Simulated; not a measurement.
**Ta (P6_3/mmc): cell relaxations under several functionals in Python**

Wanted for Ta (P6_3/mmc): cell relaxations under several functionals.

This is Ta in the hcp structure; at room conditions it is bcc.

Computed with an electronic-structure code through its Python package. The levels of theory stand in the script.

### Step 1. The system

Symmetry: P6_3/mmc, No. 194, hexagonal system. The conventional cell has a = 2.900 Å, b = 2.900 Å, c = 5.166 Å, α = 90.00°, β = 90.00°, γ = 120.00°. Ta (site symmetry -6m2) has 12 Ta at 2.90 to 3.08 Å as nearest neighbours.

The script holds or builds the structure itself.

### Step 2. The code

lattice_ta.py reads:

```python
import warnings

import dft
import numpy as np

params = {
    "filling": "Methfessel-Paxton",
    "k_density": 4.1,
    "scf_tol": 1e-10,
}

def edges_and_angles(cell):
    cell = np.asarray(cell)
    a, b, c = np.linalg.norm(cell, axis=1)
    cosines = cell[1] @ cell[2] / (b * c), cell[0] @ cell[2] / (a * c), cell[0] @ cell[1] / (a * b)
    return (a, b, c, *np.degrees(np.arccos(cosines)))

warnings.simplefilter("ignore", dft.DeckWarning)

lattice = dft.Lattice.of(
    [2.900372, 0.0, 0.0],
    [-1.450186, 2.511796, 0.0],
    [0.0, 0.0, 5.166274],
)
sites = [
    ("Ta", [2 / 3, 1 / 3, 0.75]),
    ("Ta", [1 / 3, 2 / 3, 0.25]),
]
structure = dft.Crystal(lattice=lattice)
for symbol, position in sites:
    structure = structure.atom(symbol, position)

setup = (
    structure.calculation()
    .occupations(params["filling"], width=100 * dft.meV)
    .kpoints(density=params["k_density"])
    .scf(tolerance=params["scf_tol"])
    .relax(cell=True, max_steps=60)
)

levels = [("lda", "none"), ("pbesol", "d3bj"), ("pbesol", "none")]
print("level            a       b       c    alpha   beta  gamma  V/atom  steps")
for name, dispersion in levels:
    seen = []
    run = setup.functional(name, dispersion=dispersion).session().plan()
    out = run.execute(on_event=lambda e: seen.append(e) if e["event"] == "relax_step" else None)
    cell = out.lattice.cell_ang
    label = name if dispersion == "none" else f"{name}+{dispersion}"
    print("{:13s} {:7.4f} {:7.4f} {:7.4f} {:6.2f} {:6.2f} {:6.2f}".format(label, *edges_and_angles(cell)), f"{abs(np.linalg.det(cell)) / len(out.lattice.sites):7.3f} {len(seen):5d}")
```

### Step 3. The run

Launch:

```sh
$ python lattice_ta.py
```

What it wrote:

```text
level            a       b       c    alpha   beta  gamma  V/atom  steps
lda            2.8334  2.8334  5.0822  90.00  90.00 120.00  17.667     6
pbesol+d3bj    2.8306  2.8306  5.0522  90.00  90.00 120.00  17.528     6
pbesol         2.8574  2.8574  5.1195  90.00  90.00 120.00  18.100     7
```

Wall time 31 s (1 thread of Arm Neoverse V1, shared host); peak memory 0.41 GiB.

### Step 4. What each run gave

One row for each of the 3 runs:

| run | functional | dispersion | energy (eV/atom) | final volume (Å³/atom) | pressure (GPa) | SCF cycles in all | CPU time (s) |
| --- | --- | --- | --- | --- | --- | --- | --- |
| 1 | lda | none | -9682.3130 | 17.67 | -0.02 | 33 | 9.2 |
| 2 | pbesol | d3bj | -9806.9467 | 17.53 | -0.03 | 33 | 9.4 |
| 3 | pbesol | none | -9806.2102 | 18.10 | 0.00 | 37 | 11 |

Energies are free energies F = E - TS of the smeared occupations. Totals hang on method, basis and potentials, so only like runs compare.

### Step 5. Path of the relaxation of run 1

The steps of the relaxation:

```
step  E - E(step 1) (eV/cell)  largest force component (eV/Å)  pressure (GPa)  volume (Å³)
   1                   0.0000                          0.0000          -12.07        37.64
   2                   0.0674                          0.0000           20.45        32.61
   3                  -0.0924                          0.0000           -1.68        35.61
   4                  -0.0940                          0.0000           -0.05        35.34
   5                  -0.0940                          0.0000            0.00        35.33
   6                  -0.0935                          0.0000           -0.02        35.33
```

Step 1 is the start. Step 6 repeats the geometry before it on a plane-wave basis chosen anew for that cell, so its energy need not be comparable with the rows above. Step 2 was tried and not accepted.

|  | before | after | change |
| --- | --- | --- | --- |
| a (Å) | 2.900 | 2.833 | -2.3 % |
| b (Å) | 2.900 | 2.833 | -2.3 % |
| c (Å) | 5.166 | 5.082 | -1.6 % |
| volume (Å³/atom) | 18.82 | 17.67 | -6.1 % |
| shortest distance (Å) | 2.900 | 2.833 | -2.3 % |
| space group (0.01 Å) | P6_3/mmc | P6_3/mmc | same |

Forces and stress were held to the start's 24 operations: a distortion of lower symmetry was not tested.

### Step 6. Path of the relaxation of run 3

Relaxation path:

| step | E - E(step 1) (eV/cell) | largest force component (eV/Å) | pressure (GPa) | volume (Å³) |
| --- | --- | --- | --- | --- |
| 1 | 0.0000 | 0.0000 | -7.44 | 37.64 |
| 2 | 0.2554 | 0.0000 | 27.67 | 32.47 |
| 3 | -0.0351 | 0.0000 | -1.24 | 36.42 |
| 4 | -0.0361 | 0.0000 | -0.03 | 36.21 |
| 5 | -0.0357 | 0.0000 | -0.05 | 36.21 |
| 6 | -0.0357 | 0.0000 | 0.00 | 36.20 |
| 7 | -0.0357 | 0.0000 | 0.00 | 36.20 |

Step 1 is the start. Steps 5, 7 each repeat the geometry before them on a plane-wave basis chosen anew, so the energy can jump there without any move. Step 2 was tried and not accepted.

|  | before | after | change |
| --- | --- | --- | --- |
| a (Å) | 2.900 | 2.857 | -1.5 % |
| b (Å) | 2.900 | 2.857 | -1.5 % |
| c (Å) | 5.166 | 5.119 | -0.9 % |
| volume (Å³/atom) | 18.82 | 18.10 | -3.8 % |
| shortest distance (Å) | 2.900 | 2.857 | -1.5 % |
| space group (0.01 Å) | P6_3/mmc | P6_3/mmc | same |

Forces and stress were held to the start's 24 operations: a distortion of lower symmetry was not tested.

### Step 7. What came out

| quantity | value |
| --- | --- |
| runs compared | 3 |
| relaxed volume | 17.53 (pbesol d3bj) to 18.10 Å³/atom (pbesol) |

From smallest to largest: PBEsol+D3BJ (17.53 Å³ an atom, -6.9 % against the start), LDA (17.67 Å³ an atom, -6.1 % against the start) and PBEsol (18.10 Å³ an atom, -3.8 % against the start). The spread is 3.3 % in volume. In run 1, the volume shrank by 6.1 % over 3 moves, and the space group stayed P6_3/mmc. In run 3, over 3 moves the cell shrank by 3.8 % in volume, and the space group stayed P6_3/mmc. Reading the output:
- Spin is left out of this run.
- Forces vanish by symmetry, so the ions can't move, and the end may be a saddle.
- The mesh is modest for a metal, so energies can be off by several to tens of meV an atom and pressures by half a GPa or more; differences at equal mesh fare better.
- Spin-orbit coupling, which matters for elements this heavy, is left out.
- This isn't the structure that Ta takes at ambient conditions. Whether this is the phase that is stable at ambient conditions was not tested.
